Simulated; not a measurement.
# CH3BF2GeO: one molecule under many settings

How do the results and run time of CH3BF2GeO respond when the settings are drawn wide?

Computed with an electronic-structure code, Gaussian basis. Level: the settings change from run to run.

## (1) The relaxed structure

An earlier PBE0-D4 in a triple-zeta def2 set relaxation fixed the geometry.

SMILES `FB(F)[CH]1[O][GeH2]1`, 9 atoms, charge 0, spin multiplicity 1.

Atoms are counted from 1 here; the program's logs count them from 0.

Bond lengths: F1–B2 1.324 Å, B2–F3 1.321 Å, B2–C4 1.540 Å, C4–O5 1.438 Å, C4–Ge6 1.924 Å, C4–H7 1.091 Å, O5–Ge6 1.810 Å, Ge6–H8 1.523 Å, Ge6–H9 1.522 Å. Angles: F1–B2–F3 117.2°, F1–B2–C4 120.6°, F3–B2–C4 122.1°, B2–C4–O5 119.6°, B2–C4–Ge6 115.7°, B2–C4–H7 117.9°, O5–C4–Ge6 63.2°, O5–C4–H7 114.5°, Ge6–C4–H7 114.2°, C4–O5–Ge6 71.6°, C4–Ge6–O5 45.2°, C4–Ge6–H8 119.3°, C4–Ge6–H9 121.1°, O5–Ge6–H8 113.5°, O5–Ge6–H9 113.4°, H8–Ge6–H9 119.1°.

## (2) RPBE/x2c-TZVPPall

This run has coordinates scaled by 0.92, D4 dispersion, the search for lower states set to light.

Contents of in.yaml:

```yaml
crystal:
  periodic: [false, false, false]
  atoms:
    - {symbol: F, position_ang: [-0.434727, 0.265502, 2.327885]}
    - {symbol: B, position_ang: [0.271056, 0.326457, 1.336733]}
    - {symbol: F, position_ang: [1.073269, 1.237896, 1.280804]}
    - {symbol: C, position_ang: [0.108298, -0.599785, 0.276651]}
    - {symbol: O, position_ang: [1.008010, -0.648210, -0.691581]}
    - {symbol: Ge, position_ang: [-0.360630, 0.093381, -1.282622]}
    - {symbol: H, position_ang: [-0.328540, -1.479683, 0.484145]}
    - {symbol: H, position_ang: [-1.073583, -0.694497, -2.196657]}
    - {symbol: H, position_ang: [-0.181732, 1.456342, -1.551092]}
basis:
  gaussian: {orbitals: x2c-TZVPPall}
hamiltonian: {xc: {name: RPBE}, dispersion: d4}
scf: {lower_state_search: light}
output: {forces: true}
```

Launch:

```console
> dft run in.yaml --threads 4 --pin off --events-out ev --progress --plain --max-ram 10444MiB
```

Output (excerpt; [...] marks lines left out):

```text
Functional definition: RPBE
  name "RPBE"
  cite "Hammer, Hansen & Nørskov, Phys. Rev. B 59, 7413 (1999) doi:10.1103/PhysRevB.59.7413"
  cite "Perdew, Burke & Ernzerhof, Phys. Rev. Lett. 77, 3865 (1996) doi:10.1103/PhysRevLett.77.3865"
[...]
1370 factors; their error is unknown
[...]
mean field -66362.09930005 eV, -2438.7621674305 hartree, gradient 2.8e-5 eV, S^2 0.000000; 0 other end points of the search recorded, 0 dependent functions left out
[...]
reference -66362.09934567 eV, -2438.7621691069 hartree; 36, 36 occupied and 209, 209 virtual orbitals, 1370 factors
Total energy: -66362.85140316 eV, -2438.7898067099 hartree
Relativity: scalar
Atom 0 at    -0.434727     0.265502     2.327885 Å, force    -5.044603    -0.614658     6.923753 eV/Å
Atom 1 at     0.271056     0.326457     1.336733 Å, force    -0.348268    -2.065084    -1.783595 eV/Å
Atom 2 at     1.073269     1.237896     1.280804 Å, force     5.839120     6.347591    -0.604882 eV/Å
Atom 3 at     0.108298    -0.599785     0.276651 Å, force    -1.009907    -1.381997     2.371030 eV/Å
Atom 4 at     1.008010    -0.648210    -0.691581 Å, force     7.969465    -2.571634    -2.233753 eV/Å
Atom 5 at    -0.360630     0.093381    -1.282622 Å, force    -4.336184     2.684682    -3.244196 eV/Å
Atom 6 at    -0.328540    -1.479683     0.484145 Å, force    -1.941456    -3.581923     0.940582 eV/Å
Atom 7 at    -1.073583    -0.694497    -2.196657 Å, force    -1.466707    -1.595144    -1.842857 eV/Å
Atom 8 at    -0.181732     1.456342    -1.551092 Å, force     0.338539     2.778168    -0.526081 eV/Å
Dipole moment:    -0.346354    -0.016858    -0.306379 e Å
```

It took 2.1 s on 4 threads of INTEL XEON PLATINUM 8581C at 2.10GHz, shared host; peak memory 0.36 GiB.

Largest force 8.667 eV/Å, dipole 2.22 D.

## (3) RPBE/def2-SVPD

Set apart from the defaults: high accuracy.

Contents of in.yaml:

```yaml
crystal:
  periodic: [false, false, false]
  atoms:
    - {symbol: F, position_ang: [-0.472529, 0.288589, 2.530310]}
    - {symbol: B, position_ang: [0.294626, 0.354845, 1.452971]}
    - {symbol: F, position_ang: [1.166597, 1.345539, 1.392179]}
    - {symbol: C, position_ang: [0.117715, -0.651940, 0.300708]}
    - {symbol: O, position_ang: [1.095663, -0.704576, -0.751718]}
    - {symbol: Ge, position_ang: [-0.391989, 0.101501, -1.394154]}
    - {symbol: H, position_ang: [-0.357109, -1.608351, 0.526245]}
    - {symbol: H, position_ang: [-1.166938, -0.754888, -2.387671]}
    - {symbol: H, position_ang: [-0.197534, 1.582980, -1.685969]}
basis:
  gaussian: {orbitals: def2-SVPD}
hamiltonian: {xc: {name: RPBE}}
accuracy: high
output: {forces: true}
```

Same command.

Output (excerpt; [...] marks lines left out):

```text
Functional definition: RPBE
  name "RPBE"
  cite "Hammer, Hansen & Nørskov, Phys. Rev. B 59, 7413 (1999) doi:10.1103/PhysRevB.59.7413"
  cite "Perdew, Burke & Ernzerhof, Phys. Rev. Lett. 77, 3865 (1996) doi:10.1103/PhysRevLett.77.3865"
[...]
3417 factors; integrals over basis functions are off by at most 4.4e-9 eV
[...]
mean field -65746.33443968 eV, -2416.1332261921 hartree, gradient 7.9e-8 eV, S^2 0.000000; 0 other end points of the search recorded, 0 dependent functions left out
[...]
reference -65746.33444411 eV, -2416.1332263548 hartree; 36, 36 occupied and 135, 135 virtual orbitals, 3417 factors
Total energy: -65746.33444411 eV, -2416.1332263548 hartree
Atom 0 at    -0.472529     0.288589     2.530310 Å, force    -0.699068    -0.072985     0.984960 eV/Å
Atom 1 at     0.294626     0.354845     1.452971 Å, force    -0.048933    -0.431658    -0.423185 eV/Å
Atom 2 at     1.166597     1.345539     1.392179 Å, force     0.792522     0.885501    -0.046266 eV/Å
Atom 3 at     0.117715    -0.651940     0.300708 Å, force    -0.043839    -0.009532     0.360388 eV/Å
Atom 4 at     1.095663    -0.704576    -0.751718 Å, force     1.209691    -0.471320    -0.164752 eV/Å
Atom 5 at    -0.391989     0.101501    -1.394154 Å, force    -0.854147     0.513126    -0.612890 eV/Å
Atom 6 at    -0.357109    -1.608351     0.526245 Å, force    -0.267991    -0.522929     0.143454 eV/Å
Atom 7 at    -1.166938    -0.754888    -2.387671 Å, force    -0.135890    -0.164175    -0.185836 eV/Å
Atom 8 at    -0.197534     1.582980    -1.685969 Å, force     0.047654     0.273973    -0.055873 eV/Å
Dipole moment:    -0.458913    -0.013697    -0.414971 e Å
```

It took 6 s on 4 threads of INTEL XEON PLATINUM 8581C at 2.10GHz, shared host; peak memory 0.79 GiB.

Largest force 1.309 eV/Å, dipole 2.97 D.

## (4) BLYP/aug-pcseg-2

Set apart from the defaults: charge -1, multiplicity 2.

Edit in.yaml of step 3 so:

```diff
@@ -13,5 +13,6 @@
 basis:
-  gaussian: {orbitals: def2-SVPD}
-hamiltonian: {xc: {name: RPBE}}
-accuracy: high
+  gaussian: {orbitals: aug-pcseg-2}
+total_charge: -1
+magnetization: {spin_polarized: true, initial_magnetization: 1}
+hamiltonian: {xc: {name: BLYP}}
 output: {forces: true}
```

Same command.

Output (excerpt; [...] marks lines left out):

```text
Functional definition: BLYP
  name "BLYP"
  cite "Becke, Phys. Rev. A 38, 3098 (1988) doi:10.1103/PhysRevA.38.3098"
  cite "Lee, Yang & Parr, Phys. Rev. B 37, 785 (1988) doi:10.1103/PhysRevB.37.785"
[...]
1601 factors; their error is unknown
[...]
mean field -65768.97365949 eV, -2416.9652021749 hartree, gradient 2.6e-6 eV, S^2 0.750713; 10 other end points of the search recorded, 0 dependent functions left out
[...]
reference -65768.97403371 eV, -2416.9652159270 hartree; 37, 36 occupied and 321, 322 virtual orbitals, 1601 factors
Total energy: -65768.97403371 eV, -2416.9652159270 hartree
Atom 0 at    -0.472529     0.288589     2.530310 Å, force    -0.903000     0.151122     1.168429 eV/Å
Atom 1 at     0.294626     0.354845     1.452971 Å, force     0.123405    -1.618050    -1.054527 eV/Å
Atom 2 at     1.166597     1.345539     1.392179 Å, force     0.819208     1.195426     0.017040 eV/Å
Atom 3 at     0.117715    -0.651940     0.300708 Å, force     0.206671    -0.101989     2.162189 eV/Å
Atom 4 at     1.095663    -0.704576    -0.751718 Å, force     1.326611    -0.474113    -0.509836 eV/Å
Atom 5 at    -0.391989     0.101501    -1.394154 Å, force    -1.836431     0.956989    -1.018914 eV/Å
Atom 6 at    -0.357109    -1.608351     0.526245 Å, force    -0.118853    -0.160111     0.039904 eV/Å
Atom 7 at    -1.166938    -0.754888    -2.387671 Å, force     0.081975    -0.255265    -0.514046 eV/Å
Atom 8 at    -0.197534     1.582980    -1.685969 Å, force     0.300414     0.305990    -0.290241 eV/Å
Dipole moment:    -0.285987     0.154407     0.154239 e Å
```

Wall time 33 s (4 threads of INTEL XEON PLATINUM 8581C at 2.10GHz, shared host); peak memory 2 GiB.

Largest force 2.308 eV/Å, ⟨S²⟩ 0.751.

## (5) B97M-V/aug-cc-pVDZ

Options: atoms shaken by 0.15 Å.

Contents of in.yaml:

```yaml
crystal:
  periodic: [false, false, false]
  atoms:
    - {symbol: F, position_ang: [-0.555107, 0.260470, 2.648847]}
    - {symbol: B, position_ang: [0.321442, 0.335611, 1.494519]}
    - {symbol: F, position_ang: [1.417741, 1.351397, 1.438183]}
    - {symbol: C, position_ang: [0.084766, -0.653508, 0.518931]}
    - {symbol: O, position_ang: [1.278105, -0.679251, -0.896783]}
    - {symbol: Ge, position_ang: [-0.346212, -0.078153, -1.622183]}
    - {symbol: H, position_ang: [-0.430266, -1.594340, 0.760324]}
    - {symbol: H, position_ang: [-1.342445, -0.666842, -2.333161]}
    - {symbol: H, position_ang: [-0.291705, 1.474961, -1.564890]}
basis:
  gaussian: {orbitals: aug-cc-pVDZ}
hamiltonian: {xc: {name: B97M-V}}
```

Launched as before.

Output (excerpt; [...] marks lines left out):

```text
Functional definition: B97M-V
  name "B97M-V"
  cite "Mardirossian & Head-Gordon, J. Chem. Phys. 142, 074111 (2015) doi:10.1063/1.4907719"
  cite "Becke, J. Chem. Phys. 107, 8554 (1997) doi:10.1063/1.475007"
  cite "Vydrov & Van Voorhis, J. Chem. Phys. 133, 244103 (2010) doi:10.1063/1.3521275"
  # Of w^i u^j: cxij and so on, Table III.
[...]
  gx(w, u) = cx00 + cx01*u + cx02*u^2 + (cx10 + cx11*u)*w
  gss(w, u) = css00 + css02*u^2 + css10*w + (css32*w^3 + css42*w^4)*u^2
  gos(w, u) = cos00 + cos01*u + cos03*u^3 + cos10*w + cos32*w^3*u^2
[...]
      + integral(e_c_pw_mod_opposite_spin*gos(b97_w_opposite, b97_u_opposite)) + vv10(b, c)
1593 factors; their error is unknown
[...]
mean field -65747.88763554 eV, -2416.1903050873 hartree, gradient 6.7e-5 eV, S^2 0.000000; 0 other end points of the search recorded, 0 dependent functions left out
reference -65747.88773515 eV, -2416.1903087478 hartree; 36, 36 occupied and 142, 142 virtual orbitals, 1593 factors
Total energy: -65747.88773515 eV, -2416.1903087478 hartree
```

Wall time 4.7 s (4 threads of INTEL XEON PLATINUM 8581C at 2.10GHz, shared host); peak memory 0.38 GiB.

## (6) HF/cc-pVDZ

Contents of in.yaml:

```yaml
crystal:
  periodic: [false, false, false]
  atoms:
    - {symbol: F, position_ang: [-0.472529, 0.288589, 2.530310]}
    - {symbol: B, position_ang: [0.294626, 0.354845, 1.452971]}
    - {symbol: F, position_ang: [1.166597, 1.345539, 1.392179]}
    - {symbol: C, position_ang: [0.117715, -0.651940, 0.300708]}
    - {symbol: O, position_ang: [1.095663, -0.704576, -0.751718]}
    - {symbol: Ge, position_ang: [-0.391989, 0.101501, -1.394154]}
    - {symbol: H, position_ang: [-0.357109, -1.608351, 0.526245]}
    - {symbol: H, position_ang: [-1.166938, -0.754888, -2.387671]}
    - {symbol: H, position_ang: [-0.197534, 1.582980, -1.685969]}
basis:
  gaussian: {orbitals: cc-pVDZ}
hamiltonian: {xc: {name: HF}}
output: {forces: true}
```

The command is unchanged.

Output (excerpt; [...] marks lines left out):

```text
Functional definition: HF
  name "HF"
  cite "Fock, Z. Phys. 61, 126 (1930) doi:10.1007/BF01340294"
  parent pbe
[...]
1102 factors; integrals over basis functions are off by at most 9.9e-4 eV
[...]
mean field -65673.61493035 eV, -2413.4608335153 hartree, gradient 2.0e-5 eV, S^2 0.000000; 0 other end points of the search recorded, 0 dependent functions left out
[...]
reference -65673.61493035 eV, -2413.4608335153 hartree; 36, 36 occupied and 76, 76 virtual orbitals, 1102 factors
Total energy: -65673.61493035 eV, -2413.4608335153 hartree
Atom 0 at    -0.472529     0.288589     2.530310 Å, force     0.002190     0.060007     0.024213 eV/Å
Atom 1 at     0.294626     0.354845     1.452971 Å, force     0.187822    -0.111865    -0.006394 eV/Å
Atom 2 at     1.166597     1.345539     1.392179 Å, force    -0.065845     0.039990     0.060995 eV/Å
Atom 3 at     0.117715    -0.651940     0.300708 Å, force    -0.093335    -0.132308    -0.351885 eV/Å
Atom 4 at     1.095663    -0.704576    -0.751718 Å, force    -0.291123     0.065208     0.285007 eV/Å
Atom 5 at    -0.391989     0.101501    -1.394154 Å, force     0.182285    -0.065931    -0.058269 eV/Å
Atom 6 at    -0.357109    -1.608351     0.526245 Å, force     0.139177     0.123538     0.020750 eV/Å
Atom 7 at    -1.166938    -0.754888    -2.387671 Å, force     0.019858     0.126539     0.054882 eV/Å
Atom 8 at    -0.197534     1.582980    -1.685969 Å, force    -0.081029    -0.105178    -0.029299 eV/Å
Dipole moment:    -0.589145     0.007654    -0.457719 e Å
```

Run time: 0.95 s. Hardware: 4 threads of INTEL XEON PLATINUM 8581C at 2.10GHz, shared host; peak memory 0.25 GiB.

Largest force 0.413 eV/Å, dipole 3.58 D.

(Part 1 of 2 ends here.)

Hardware used for the timed runs behind this: 4 threads of Intel Xeon Platinum 8581C. The machines were shared with other jobs. The program was a development build.
